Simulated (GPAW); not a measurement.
The system is Al3Au.

```xyz
4
Lattice="-2.0253 2.0253 4.0566 2.0253 -2.0253 4.0566 2.0253 2.0253 -4.0566" Properties=species:S:1:pos:R:3 pbc="T T T"
Au    0.0000    0.0000    0.0000
Al    0.0000    0.0000    4.0566
Al    2.0253    0.0000    2.0283
Al    0.0000    2.0253    2.0283
```

The cell comes from a database or a generator and needn't be the stable form of this composition.

```yaml
Program: GPAW 26.7.0
Task: relaxation of cell and atoms
Functional: PBEsol
Dispersion: D4
Potentials_or_basis: PAW data sets generated in the run's folder for this functional
Cutoff: 600 eV
Basis: pw
k_mesh: 6 × 6 × 6
Occupations: fermi-dirac, width 0.05 eV
Spin: no spin polarisation
```

At the start: pressure -4.4 GPa; volume 16.64 Å³/atom.

Task: Where does the relaxation end?

Result: Over 6 steps the energy falls by 11.5 meV/atom and the volume is 15.93 Å³/atom (-4.3 %); space group I4/mmm (No. 139, to 0.05 Å).

The path:
```csv
step,energy change (eV),largest force (eV/Å),pressure (GPa),volume (Å³)
1,0.0000,0.0000,-4.44,66.56
2,-0.0089,0.0000,-4.00,66.23
3,-0.0442,0.0000,0.40,63.41
4,-0.0445,0.0000,0.01,63.63
5,-0.0446,0.0000,-0.01,63.64
6,-0.0459,0.0000,-0.11,63.71
```

Final structure:
```
Au Al
1.0
    -1.98892    1.98892    4.02603
     1.98892   -1.98892    4.02603
     1.98893    1.98893   -4.02603
Au Al
1 3
Direct
  0.00000 0.00000 0.00000
  0.50000 0.50000 0.00000
  0.25000 0.75000 0.50000
  0.75000 0.25000 0.50000
```

Caveat: the k mesh is coarse (spacing up to 0.37 Å⁻¹), so the values aren't converged; with this Au data set, volumes or pressures lay over 1.5 % or 2 GPa off other programs in two to four cells of ten; the real-space grid changes only in steps as the cell moves; pairwise dispersion overbinds metals, which lowers pressure and volume.

Time and hardware: the PBEsol+D4 cell relaxation behind this (4 atoms in its input) took 6.8 min of wall time on one thread of Arm Neoverse V1. The host was shared, so the time is rough.
